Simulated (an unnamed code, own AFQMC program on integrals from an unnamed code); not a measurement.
**ScNH2F2+ (doublet): quantum Monte Carlo beside coupled cluster as a vertical ion, def2-TZVP**

Aim: compute ScNH2F2+ (doublet) with auxiliary-field quantum Monte Carlo on the same integrals as coupled cluster, and set the energies side by side.

Program: unnamed code, Gaussian basis, and an in-house AFQMC program on its integrals; all values are calculated. Level of theory: def2-TZVP, frozen cores. These are calculated values, not measurements.

The runs, in order: CCSD(T) on UHF; PBE (unrestricted); CCSD(T) on UHF; r2SCAN (unrestricted); PBE0 (unrestricted); B3LYP (unrestricted); CCSD(T) on UHF; wB97M-V (unrestricted); B2PLYP (unrestricted); Phaseless AFQMC, CISD trial on UHF.

## 1. The system

The geometry is that of the parent species, a PBE0/def2-SVP stationary point (not a proven minimum); the ion is not relaxed.

6 atoms, charge 1, spin multiplicity 2.

Atoms are counted from 1 here; the program's logs count them from 0.

Bond lengths: N1–Sc2 1.957 Å, N1–H5 1.019 Å, N1–H6 1.019 Å, Sc2–F3 1.833 Å, Sc2–F4 1.833 Å. Angles: Sc2–N1–H5 126.3°, Sc2–N1–H6 126.4°, H5–N1–H6 107.2°, N1–Sc2–F3 118.5°, N1–Sc2–F4 118.5°, F3–Sc2–F4 123.0°.

## 2. CCSD(T) on UHF

in.yaml

```yaml
crystal:
  periodic: [false, false, false]
  atoms:
    - {symbol: N, position_ang: [-0.346976, 0.996602, 0.031395]}
    - {symbol: Sc, position_ang: [0.300272, -0.848610, -0.039928]}
    - {symbol: F, position_ang: [1.732328, -1.312717, 1.005641]}
    - {symbol: F, position_ang: [-0.549790, -2.032188, -1.151492]}
    - {symbol: H, position_ang: [0.034258, 1.748409, 0.603409]}
    - {symbol: H, position_ang: [-1.128091, 1.384403, -0.495225]}
basis:
  gaussian: {orbitals: def2-TZVP}
total_charge: 1
magnetization: {spin_polarized: true, initial_magnetization: 1}
correlation: {method: ccsd_t, electrons: outside_noble_gas, hamiltonian_folder: ham}
```

The run is started by

```sh
dft run in.yaml --threads 1 --pin off --events-out ev --progress --plain --max-ram 16896MiB --backend cuda --devices 0, --max-vram 18GiB
```

The program printed:

```text
Functional definition: HF
  name "HF"
  cite "Fock, Z. Phys. 61, 126 (1930) doi:10.1007/BF01340294"
  parent pbe
  exchange = exact_x
  correlation = 0
1150 factors; integrals over basis functions are off by at most 9.9e-4 eV
mean field evaluation 1: about -27589.9031 eV, gradient 5.7e1 eV
mean field evaluation 2: about -27589.9048 eV, gradient 5.7e1 eV
mean field evaluation 4: about -27599.7347 eV, gradient 2.9e0 eV
mean field evaluation 8: about -27599.7919 eV, gradient 1.8e-1 eV
mean field evaluation 16: about -27599.7814 eV, gradient 1.0e0 eV
mean field evaluation 32: about -27596.5481 eV, gradient 4.5e-3 eV
mean field evaluation 64: about -27592.3137 eV, gradient 2.9e0 eV
mean field evaluation 96: about -27591.7798 eV, gradient 3.1e0 eV
mean field -27599.79248046 eV, -1014.2736658458 hartree, gradient 3.1e-6 eV, S^2 0.758380; 1 other end points of the search recorded, 0 dependent functions left out
determinant -27599.79248046 eV, -1014.2736658458 hartree, with singles and doubles -27620.29985117 eV, -1015.0272978189 hartree
determinant -27596.54812994 eV, -1014.1544381631 hartree, with singles and doubles -27617.27266930 eV, -1014.9160509370 hartree
12 core orbitals not correlated: weight in the atoms' cores, before any rotation towards them, 0.886 or more for the frozen orbitals, at most 0.109 for the correlated occupied ones
reference -27599.79248046 eV, -1014.2736658458 hartree; 12, 11 occupied and 126, 127 virtual orbitals, 1150 factors
second order -20.29149912 eV of doubles, -0.00000000 eV of singles
cycle   1  -20.45209743 eV  change    -2.2e0 eV  update   3.5e-2
cycle   2  -20.51983568 eV  change   -6.8e-2 eV  update   1.1e-2
cycle   3  -20.51767136 eV  change    2.2e-3 eV  update   7.5e-3
cycle   4  -20.52040111 eV  change   -2.7e-3 eV  update   2.4e-3
cycle   5  -20.51959508 eV  change    8.1e-4 eV  update   1.0e-3
cycle   6  -20.51982203 eV  change   -2.3e-4 eV  update   3.3e-4
cycle   7  -20.52002656 eV  change   -2.0e-4 eV  update   1.8e-4
cycle   8  -20.52002359 eV  change    3.0e-6 eV  update   7.2e-5
cycle   9  -20.51999631 eV  change    2.7e-5 eV  update   5.8e-5
cycle  10  -20.51997754 eV  change    1.9e-5 eV  update   2.6e-5
perturbative correction -0.66765204 eV, -0.0245357599 hartree
Total energy: -27620.98011004 eV, -1015.0522968713 hartree
```

Wall time 9.5 s (1 × NVIDIA H100 80GB HBM3 with 1 thread of AMD EPYC 7R13 (Zen 3), shared host); peak host memory 3 GiB.

From the report: ⟨S²⟩ of the determinant 0.758 (pure doublet: 0.75); correlation -21.1876 eV; T1 0.018; largest double amplitude 0.03.

This run also writes the integrals to the folder ham.

## 3. PBE (unrestricted)

in.yaml: that of step 2 with these lines changed.

```diff
@@ -13,2 +13,3 @@
 magnetization: {spin_polarized: true, initial_magnetization: 1}
-correlation: {method: ccsd_t, electrons: outside_noble_gas, hamiltonian_folder: ham}
+hamiltonian: {xc: {name: PBE}}
+output: {orbitals: {seedname: orbitals}}
```

The run is started by

```sh
dft run in.yaml --threads 1 --pin off --events-out ev --progress --plain --max-ram 5632MiB --backend cpu
```

The program printed:

```text
Functional definition: PBE
  name "PBE"
  cite "Perdew, Burke & Ernzerhof, Phys. Rev. Lett. 77, 3865 (1996) doi:10.1103/PhysRevLett.77.3865"
  parent pbe
  parameter kappa = 0.804
  parameter beta = 0.06672455060314922
  exchange = pbe_x(kappa = kappa, mu = beta*pi^2/3)
  correlation = pbe_c(beta = beta)
1003 factors; their error is unknown
mean field evaluation 1: about -27619.8915 eV, gradient 8.7e1 eV
mean field evaluation 2: about -26959.0329 eV, gradient 3.8e2 eV
mean field evaluation 4: about -27625.8313 eV, gradient 6.0e1 eV
mean field evaluation 8: about -27642.4454 eV, gradient 6.9e-1 eV
mean field evaluation 16: about -27642.4037 eV, gradient 3.6e-3 eV
mean field evaluation 32: about -27634.1123 eV, gradient 3.2e1 eV
mean field -27642.40372336 eV, -1015.8396001392 hartree, gradient 2.3e-5 eV, S^2 0.753081; 8 other end points of the search recorded, 0 dependent functions left out
reference -27642.40378752 eV, -1015.8396024971 hartree; 24, 23 occupied and 126, 127 virtual orbitals, 1003 factors
Total energy: -27642.40378752 eV, -1015.8396024971 hartree
```

Wall time 11 s (1 thread of AMD EPYC 7R13 (Zen 3), shared host); peak memory 3 GiB.

From the report: ⟨S²⟩ of the determinant 0.753 (pure doublet: 0.75).

## 4. CCSD(T) on UHF

in.yaml: that of step 3 with these lines changed.

```diff
@@ -10,6 +10,5 @@
 basis:
-  gaussian: {orbitals: def2-TZVP}
+  gaussian: {orbitals: def2-TZVPP}
 total_charge: 1
 magnetization: {spin_polarized: true, initial_magnetization: 1}
-hamiltonian: {xc: {name: PBE}}
-output: {orbitals: {seedname: orbitals}}
+correlation: {method: ccsd_t, electrons: outside_noble_gas}
```

The run is started by

```sh
dft run in.yaml --threads 1 --pin off --events-out ev --progress --plain --max-ram 16896MiB --backend cuda --devices 0, --max-vram 18GiB
```

The program printed:

```text
Functional definition: HF
  name "HF"
  cite "Fock, Z. Phys. 61, 126 (1930) doi:10.1007/BF01340294"
  parent pbe
  exchange = exact_x
  correlation = 0
1195 factors; integrals over basis functions are off by at most 1.1e-3 eV
mean field evaluation 1: about -27590.0280 eV, gradient 5.7e1 eV
mean field evaluation 2: about -27590.0342 eV, gradient 5.7e1 eV
mean field evaluation 4: about -27599.8839 eV, gradient 2.9e0 eV
mean field evaluation 8: about -27599.9418 eV, gradient 1.8e-1 eV
mean field evaluation 16: about -27599.9263 eV, gradient 1.0e0 eV
mean field evaluation 32: about -27596.7035 eV, gradient 5.5e-3 eV
mean field evaluation 64: about -27592.2644 eV, gradient 2.1e0 eV
mean field evaluation 96: about -27591.7958 eV, gradient 6.7e-1 eV
mean field -27599.94235502 eV, -1014.2791736340 hartree, gradient 6.4e-6 eV, S^2 0.758459; 1 other end points of the search recorded, 0 dependent functions left out
determinant -27599.94235502 eV, -1014.2791736340 hartree, with singles and doubles -27620.68879406 eV, -1015.0415912065 hartree
determinant -27596.70350017 eV, -1014.1601479140 hartree, with singles and doubles -27617.66173470 eV, -1014.9303488269 hartree
12 core orbitals not correlated: weight in the atoms' cores, before any rotation towards them, 0.884 or more for the frozen orbitals, at most 0.111 for the correlated occupied ones
reference -27599.94235502 eV, -1014.2791736340 hartree; 12, 11 occupied and 161, 162 virtual orbitals, 1195 factors
second order -20.52143968 eV of doubles, -0.00000000 eV of singles
cycle   1  -20.66679747 eV  change    -1.9e0 eV  update   3.6e-2
cycle   2  -20.73553724 eV  change   -6.9e-2 eV  update   1.2e-2
cycle   3  -20.73306776 eV  change    2.5e-3 eV  update   7.8e-3
cycle   4  -20.73603976 eV  change   -3.0e-3 eV  update   2.5e-3
cycle   5  -20.73554734 eV  change    4.9e-4 eV  update   1.0e-3
cycle   6  -20.73571338 eV  change   -1.7e-4 eV  update   3.4e-4
cycle   7  -20.73586025 eV  change   -1.5e-4 eV  update   1.9e-4
cycle   8  -20.73588085 eV  change   -2.1e-5 eV  update   7.5e-5
cycle   9  -20.73585580 eV  change    2.5e-5 eV  update   5.9e-5
cycle  10  -20.73583179 eV  change    2.4e-5 eV  update   2.6e-5
perturbative correction -0.69181760 eV, -0.0254238280 hartree
Total energy: -27621.37000441 eV, -1015.0666252252 hartree
```

It took 10 s on 1 × NVIDIA H100 80GB HBM3 with 1 thread of AMD EPYC 7R13 (Zen 3), shared host; peak host memory 3 GiB.

From the report: ⟨S²⟩ of the determinant 0.758 (pure doublet: 0.75); correlation -21.4276 eV; T1 0.018; largest double amplitude 0.02.

## 5. r2SCAN (unrestricted)

in.yaml: that of step 4 with these lines changed.

```diff
@@ -10,5 +10,5 @@
 basis:
-  gaussian: {orbitals: def2-TZVPP}
+  gaussian: {orbitals: def2-TZVP}
 total_charge: 1
 magnetization: {spin_polarized: true, initial_magnetization: 1}
-correlation: {method: ccsd_t, electrons: outside_noble_gas}
+hamiltonian: {xc: {name: r2SCAN}}
```

The run is started by

```sh
dft run in.yaml --threads 1 --pin off --events-out ev --progress --plain --max-ram 5632MiB --backend cpu
```

The program printed:

```text
Functional definition: r2SCAN
  name "r2SCAN"
  cite "Furness, Kaplan, Ning, Perdew & Sun, J. Phys. Chem. Lett. 11, 8208 (2020) doi:10.1021/acs.jpclett.0c02405"
  cite "Furness, Kaplan, Ning, Perdew & Sun, J. Phys. Chem. Lett. 11, 9248 (2020) doi:10.1021/acs.jpclett.0c03077"
  parent r2scan
  parameter k0 = 0.174
  parameter k1 = 0.065
  parameter a1 = 4.9479
  exchange = r2scan_x(k0 = k0, k1 = k1, a1 = a1)
  correlation = r2scan_c
1003 factors; their error is unknown
mean field evaluation 1: about -27631.4456 eV, gradient 8.2e1 eV
mean field evaluation 2: about -27021.0073 eV, gradient 3.8e2 eV
mean field evaluation 4: about -27638.3848 eV, gradient 5.0e1 eV
mean field evaluation 8: about -27651.5325 eV, gradient 3.8e-1 eV
mean field evaluation 16: about -27651.4923 eV, gradient 3.9e-3 eV
mean field evaluation 32: about -27651.2859 eV, gradient 6.3e0 eV
mean field -27651.49230747 eV, -1016.1735994447 hartree, gradient 1.5e-5 eV, S^2 0.754960; 4 other end points of the search recorded, 0 dependent functions left out
reference -27651.49232943 eV, -1016.1736002520 hartree; 24, 23 occupied and 126, 127 virtual orbitals, 1003 factors
Total energy: -27651.49232943 eV, -1016.1736002520 hartree
```

It took 17 s on 1 thread of AMD EPYC 7R13 (Zen 3), shared host; peak memory 3 GiB.

From the report: ⟨S²⟩ of the determinant 0.755 (pure doublet: 0.75).

## 6. PBE0 (unrestricted)

in.yaml: that of step 5 with these lines changed.

```diff
@@ -13,2 +13,3 @@
 magnetization: {spin_polarized: true, initial_magnetization: 1}
-hamiltonian: {xc: {name: r2SCAN}}
+hamiltonian: {xc: {name: PBE0}}
+output: {orbitals: {seedname: orbitals}}
```

Same command.

The program printed:

```text
Functional definition: PBE0
  name "PBE0"
  cite "Adamo & Barone, J. Chem. Phys. 110, 6158 (1999) doi:10.1063/1.478522"
  cite "Perdew, Burke & Ernzerhof, Phys. Rev. Lett. 77, 3865 (1996) doi:10.1103/PhysRevLett.77.3865"
  parent pbe
  parameter a = 0.25
  parameter kappa = 0.804
  parameter beta = 0.06672455060314922
  exchange = (1 - a)*pbe_x(kappa = kappa, mu = beta*pi^2/3) + a*exact_x
  correlation = pbe_c(beta = beta)
1108 factors; their error is unknown
mean field evaluation 1: about -27625.1911 eV, gradient 7.7e1 eV
mean field evaluation 2: about -27219.5503 eV, gradient 3.5e2 eV
mean field evaluation 4: about -27642.5177 eV, gradient 1.2e1 eV
mean field evaluation 8: about -27643.1217 eV, gradient 2.0e-1 eV
mean field evaluation 16: about -27643.1219 eV, gradient 4.4e-5 eV
mean field -27643.12189075 eV, -1015.8659923042 hartree, gradient 4.4e-5 eV, S^2 0.753601; 0 other end points of the search recorded, 0 dependent functions left out
reference -27643.12193538 eV, -1015.8659939443 hartree; 24, 23 occupied and 126, 127 virtual orbitals, 1108 factors
Total energy: -27643.12193538 eV, -1015.8659939443 hartree
```

It took 6 s on 1 thread of AMD EPYC 7R13 (Zen 3), shared host; peak memory 3 GiB.

From the report: ⟨S²⟩ of the determinant 0.754 (pure doublet: 0.75).

## 7. B3LYP (unrestricted)

in.yaml: that of step 6 with these lines changed.

```diff
@@ -13,3 +13,2 @@
 magnetization: {spin_polarized: true, initial_magnetization: 1}
-hamiltonian: {xc: {name: PBE0}}
-output: {orbitals: {seedname: orbitals}}
+hamiltonian: {xc: {name: B3LYP}}
```

Same command.

The program printed:

```text
Functional definition: B3LYP
  name "B3LYP"
  cite "Stephens, Devlin, Chabalowski & Frisch, J. Phys. Chem. 98, 11623 (1994) doi:10.1021/j100096a001"
  cite "Becke, Phys. Rev. A 38, 3098 (1988) doi:10.1103/PhysRevA.38.3098"
  cite "Lee, Yang & Parr, Phys. Rev. B 37, 785 (1988) doi:10.1103/PhysRevB.37.785"
  cite "Vosko, Wilk & Nusair, Can. J. Phys. 58, 1200 (1980) doi:10.1139/p80-159"
  parameter a0 = 0.2
  parameter ax = 0.72
  parameter ac = 0.81
  exchange = (1 - a0 - ax)*slater_x + ax*b88_x + a0*exact_x
  correlation = (1 - ac)*vwn_rpa_c + ac*lyp_c
1108 factors; their error is unknown
mean field evaluation 1: about -27635.7506 eV, gradient 8.2e1 eV
mean field evaluation 2: about -27153.9576 eV, gradient 3.6e2 eV
mean field evaluation 4: about -27654.8758 eV, gradient 1.5e1 eV
mean field evaluation 8: about -27655.6663 eV, gradient 8.9e-2 eV
mean field evaluation 16: about -27655.7493 eV, gradient 2.4e-4 eV
mean field -27655.74926193 eV, -1016.3300396360 hartree, gradient 4.2e-5 eV, S^2 0.753016; 0 other end points of the search recorded, 0 dependent functions left out
reference -27655.74952833 eV, -1016.3300494258 hartree; 24, 23 occupied and 126, 127 virtual orbitals, 1108 factors
Total energy: -27655.74952833 eV, -1016.3300494258 hartree
```

It took 6.5 s on 1 thread of AMD EPYC 7R13 (Zen 3), shared host; peak memory 3 GiB.

From the report: ⟨S²⟩ of the determinant 0.753 (pure doublet: 0.75).

[end of part 1 of 2]
